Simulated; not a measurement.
# RbCaH3: properties at the relaxed cell

Aim: for RbCaH3, relax it again with other functionals.

Method: DFT PBE, scalar-relativistic, plane waves, PAW.

2 further runs of the same task are left out: 2 set aside as unsound or not needed.

## 1. The system as given

It takes space group Pm-3m (No. 221, cubic). The conventional cell has a = 4.540 Å, b = 4.540 Å, c = 4.540 Å, α = 90.00°, β = 90.00°, γ = 90.00°. Rb (site symmetry m-3m) has 12 H at 3.21 Å as nearest neighbours. Ca (site symmetry m-3m) has 6 H at 2.27 Å as nearest neighbours. H (site symmetry 4/mmm) has 2 Ca at 2.27 Å and 4 Rb at 3.21 Å as nearest neighbours.

Coordinates:

```
CELL_PARAMETERS angstrom
4.54028 0.00000 0.00000
0.00000 4.54028 0.00000
0.00000 0.00000 4.54028
ATOMIC_POSITIONS crystal
Rb 0.00000 0.00000 0.00000
Ca 0.50000 0.50000 0.50000
H 0.00000 0.50000 0.50000
H 0.50000 0.00000 0.50000
H 0.50000 0.50000 0.00000
```

It is the result of an earlier relaxation at this level (volume 18.72 Å³/atom; gap on the mesh: 3.28 eV).

## 2. The cell under LDA

input.yaml reads:

```yaml
crystal:
  lattice:
    - [4.5402813177, 0.0, 0.0]
    - [0.0, 4.5402813177, 0.0]
    - [0.0, 0.0, 4.5402813177]
  atoms:
    - { symbol: Rb, position: [0.0, 0.0, 0.0] }
    - { symbol: Ca, position: [0.5, 0.5, 0.5] }
    - { symbol: H, position: [0.0, 0.5, 0.5] }
    - { symbol: H, position: [0.5, 0.0, 0.5] }
    - { symbol: H, position: [0.5, 0.5, 0.0] }
basis:
  ecutwfc: 420
kpoints:
  mp_grid: { grid: [6, 6, 6] }
hamiltonian:
  xc: lda
scf:
  occupations: { method: gaussian, width: 0.02 }
output:
  forces: true
  stress: true
  eigenvalues: true
relax:
  adjacent_minimum: "off"
  f_tol: 0.005
  max_steps: 50
  cell: { stress_tol: 0.05 }
```

The run is started by

```bash
dft run input.yaml --threads 1 --pin off --max-ram 2560MiB --backend cpu --events-out ev --progress --plain --runs-dir out
```

What it wrote (excerpt; [...] marks lines left out):

```text
Warning: RAYON_NUM_THREADS=1 ignored (pool sized by the plan → 1); use --threads N
[...]
Pseudopotentials: kind: paw
Pseudopotential: Rb, paw, valence charge 9, recommended cutoff 420 eV (normal), Rb.paw
Pseudopotential: Ca, paw, valence charge 10, recommended cutoff 420 eV (normal), Ca.paw
Pseudopotential: H, paw, valence charge 1, recommended cutoff 420 eV (normal), H.paw
Functional definition: SPW92
[...]
Crystal: 5 atoms, lattice volume = 93.594 Å³
Basis set: ecut = 420 eV, 1839 PW (Γ)
Bands: 16, of which v1, the nominal top of the filled ones, is band 11 counted from 1 (10 counted from 0)
Symmetry: 48 space group operations
Space group: Pm-3m (ITA 221), of the structure as read, at distance tolerance 4.5e-5 Å
k-points: 20 of 216
[...]
SCF iter   1: F=—  HF=-4992.327819 eV  |F-HF|=—  |Δ(HF+E_count)|=         —  Δρ=1.07e-2  dr2=9.52e-2  ethr=1.77e-3  ⟨swp⟩=7.8  Hψ=2150  notcnv=0
[...]
relax step   1: F+E_penalty+E_count = -4992.29360883 eV  Δ(F+E_penalty+E_count) = +0.000e0 eV  max|allowed force component| = 4.947e-30 eV/Å  Δτ_max = 0.0000 Å  P = -2.315 GPa  Ω = 93.594 Å³  (6 SCF iters, dr2 threshold 1.00e-7 eV, accepted)
[...]
relax step   3: F+E_penalty+E_count = -4992.36230560 eV  Δ(F+E_penalty+E_count) = -4.769e-4 eV  max|allowed force component| = 7.606e-30 eV/Å  Δτ_max = 0.0000 Å  P = +0.024 GPa  Ω = 85.064 Å³  energy of the carried Pulay correction = +2.898e-3 eV  (4 SCF iters, dr2 threshold 7.41e-8 eV, accepted)
[...]
Free energy (F): -4992.360015 eV
[...]
E sigma→0 (E₀):  -4992.360015 eV
Fermi energy:    4.000689 eV
[...]
--- Forces (eV/Å), atoms counted from 1 ---
  atom   1  Rb     0.00000000    -0.00000000     0.00000000
  atom   2  Ca     0.00000000     0.00000000     0.00000000
  atom   3  H      0.00000000    -0.00000000     0.00000000
  atom   4  H     -0.00000000    -0.00000000    -0.00000000
  atom   5  H      0.00000000    -0.00000000     0.00000000
[...]
--- Stress (GPa, compression-positive) ---
        0.000278      -0.000000      -0.000000
       -0.000000       0.000278      -0.000000
       -0.000000      -0.000000       0.000278
  P = ⅓ Tr σ = 0.0003 GPa (0.003 kbar)
--- Band table (eV; the first three rows and the last of 20) ---
  k-point 0: bands = ["-35.3867", "-22.6357", "-16.6707", "-16.6707", "-16.6707", "-6.6879", "-6.6879", "-6.6879", "-0.5028", "1.9853", "1.9853", "8.6191", "8.6191", "8.6191", "9.9813", "9.9813"]
[...]
--- Relaxed structure (3 steps of the walk, 3 accepted, 1 SCFs on fresh bases) ---
  F+E_penalty+E_count = -4992.36001509 eV   max|allowed force component| = 5.261e-30 eV/Å   (the final SCF, on the basis selected at the relaxed cell)
  cell:  # Å, volume = 85.0640 Å³
    - [4.397932833344247, -1.4444474582904269e-34, 5.135813185032629e-34]
    - [-1.4444474582904269e-34, 4.397932833344247, -8.024708101613482e-36]
    - [3.851859888774472e-34, 8.024708101613482e-36, 4.397932833344247]
  atoms:
    - { symbol: Rb, position: [-4.639549246984534e-36, -5.6558314624832033e-36, -3.534894664059736e-36] }
    - { symbol: Ca, position: [0.5, 0.5, 0.5] }
    - { symbol: H, position: [1.6569818737737822e-35, 0.5, 0.5] }
    - { symbol: H, position: [0.5, -1.679074965427334e-36, 0.5] }
    - { symbol: H, position: [0.5, 0.5, -4.418618329831811e-37] }
```

It took 13 s on 1 thread of an x86-64 CPU, shared host; peak memory 0.36 GiB.

The steps of the relaxation:

| step | E - E(step 1) (eV/cell) | largest force component (eV/Å) | pressure (GPa) | volume (Å³) |
| --- | --- | --- | --- | --- |
| 1 | 0.0000 | 0.0000 | -2.31 | 93.59 |
| 2 | -0.0682 | 0.0000 | -0.17 | 85.64 |
| 3 | -0.0687 | 0.0000 | 0.02 | 85.06 |
| 4 | -0.0664 | 0.0000 | 0.00 | 85.06 |

Step 1 is the start. Step 4 repeats the geometry before it on a plane-wave basis chosen anew for that cell, so its energy need not be comparable with the rows above.

|  | before | after | change |
| --- | --- | --- | --- |
| a (Å) | 4.540 | 4.398 | -3.1 % |
| b (Å) | 4.540 | 4.398 | -3.1 % |
| c (Å) | 4.540 | 4.398 | -3.1 % |
| volume (Å³/atom) | 18.72 | 17.01 | -9.1 % |
| shortest distance (Å) | 2.270 | 2.199 | -3.1 % |
| space group (0.01 Å) | Pm-3m | Pm-3m | same |

Forces and stress were held to the start's 48 operations: a distortion of lower symmetry was not tested.

## 3. Changing settings: ecutrho_ratio 6, chi_scale 0.1

input.yaml reads:

```yaml
crystal:
  lattice:
    - [4.3979328333, 0.0, 0.0]
    - [0.0, 4.3979328333, 0.0]
    - [0.0, 0.0, 4.3979328333]
  atoms:
    - { symbol: Rb, position: [0.0, 0.0, 0.0] }
    - { symbol: Ca, position: [0.5, 0.5, 0.5] }
    - { symbol: H, position: [0.0, 0.5, 0.5] }
    - { symbol: H, position: [0.5, 0.0, 0.5] }
    - { symbol: H, position: [0.5, 0.5, 0.0] }
basis:
  ecutwfc: 420
  ecutrho_ratio: 6
kpoints:
  mp_grid: { grid: [6, 6, 6] }
hamiltonian:
  xc: lda
scf:
  occupations: { method: gaussian, width: 0.02 }
  initial_density: { chi_scale: 0.1 }
output:
  forces: true
  eigenvalues: true
  stress: true
```

The run is started by

```bash
dft run input.yaml --threads 1 --pin off --max-ram 2560MiB --backend cpu --events-out ev --progress --plain --runs-dir out
```

What it wrote (excerpt; [...] marks lines left out):

```text
Warning: RAYON_NUM_THREADS=1 ignored (pool sized by the plan → 1); use --threads N
[...]
[... 5 set-up lines as earlier in the session ...]
[...]
Crystal: 5 atoms, lattice volume = 85.064 Å³
Basis set: ecut = 420 eV, 1743 PW (Γ)
Bands: 16, of which v1, the nominal top of the filled ones, is band 11 counted from 1 (10 counted from 0)
[... 1 set-up line as earlier in the session ...]
Space group: Pm-3m (ITA 221), of the structure as read, at distance tolerance 4.4e-5 Å
k-points: 20 of 216
[...]
SCF iter   1: F=—  HF=-4993.335007 eV  |F-HF|=—  |Δ(HF+E_count)|=         —  Δρ=4.89e-2  dr2=2.57e0  ethr=3.10e-3  ⟨swp⟩=7.5  Hψ=2044  notcnv=0
[...]
SCF iter   7: F=-4992.360014 eV  HF=-4992.360014 eV  |F-HF|=1.80e-9  |Δ(HF+E_count)|=   3.56e-9  Δρ=2.26e-6  dr2=3.23e-9  ethr=4.55e-10  ⟨swp⟩=6.5  Hψ=1497  notcnv=0
[...]
SCF converged after 7 iterations
Free energy (F): -4992.360014 eV
[...]
E sigma→0 (E₀):  -4992.360014 eV
Fermi energy:    4.000683 eV
[...]
--- Forces (eV/Å), atoms counted from 1 ---
  atom   1  Rb    -0.00000000     0.00000000    -0.00000000
  atom   2  Ca     0.00000000     0.00000000    -0.00000000
  atom   3  H      0.00000000    -0.00000000    -0.00000000
  atom   4  H      0.00000000    -0.00000000    -0.00000000
  atom   5  H      0.00000000    -0.00000000    -0.00000000
[...]
--- Stress (GPa, compression-positive) ---
        0.000269       0.000000       0.000000
       -0.000000       0.000269       0.000000
       -0.000000       0.000000       0.000269
  P = ⅓ Tr σ = 0.0003 GPa (0.003 kbar)
--- Band table (eV; the first three rows and the last of 20) ---
  k-point 0: bands = ["-35.3867", "-22.6357", "-16.6708", "-16.6708", "-16.6708", "-6.6879", "-6.6879", "-6.6879", "-0.5028", "1.9852", "1.9852", "8.6191", "8.6191", "8.6191", "9.9813"]
[...]
```

Run time: 2.8 s. Hardware: 1 thread of an x86-64 CPU, shared host; peak memory 0.34 GiB.

| run | ending | energy change | pressure (GPa) | gap (eV) | force (eV/Å) | cycles | time |
| --- | --- | --- | --- | --- | --- | --- | --- |
| step 2 | converged | 0 | 0.0 | 2.83 | 0.00 | - | 13 s |
| variant | converged | 0.0 meV/atom | 0.0 | 2.83 | 0.00 | 7 | 2.8 s |

With the changed start the energy agrees within 0.5 meV/atom.

[end of part 1 of 2]
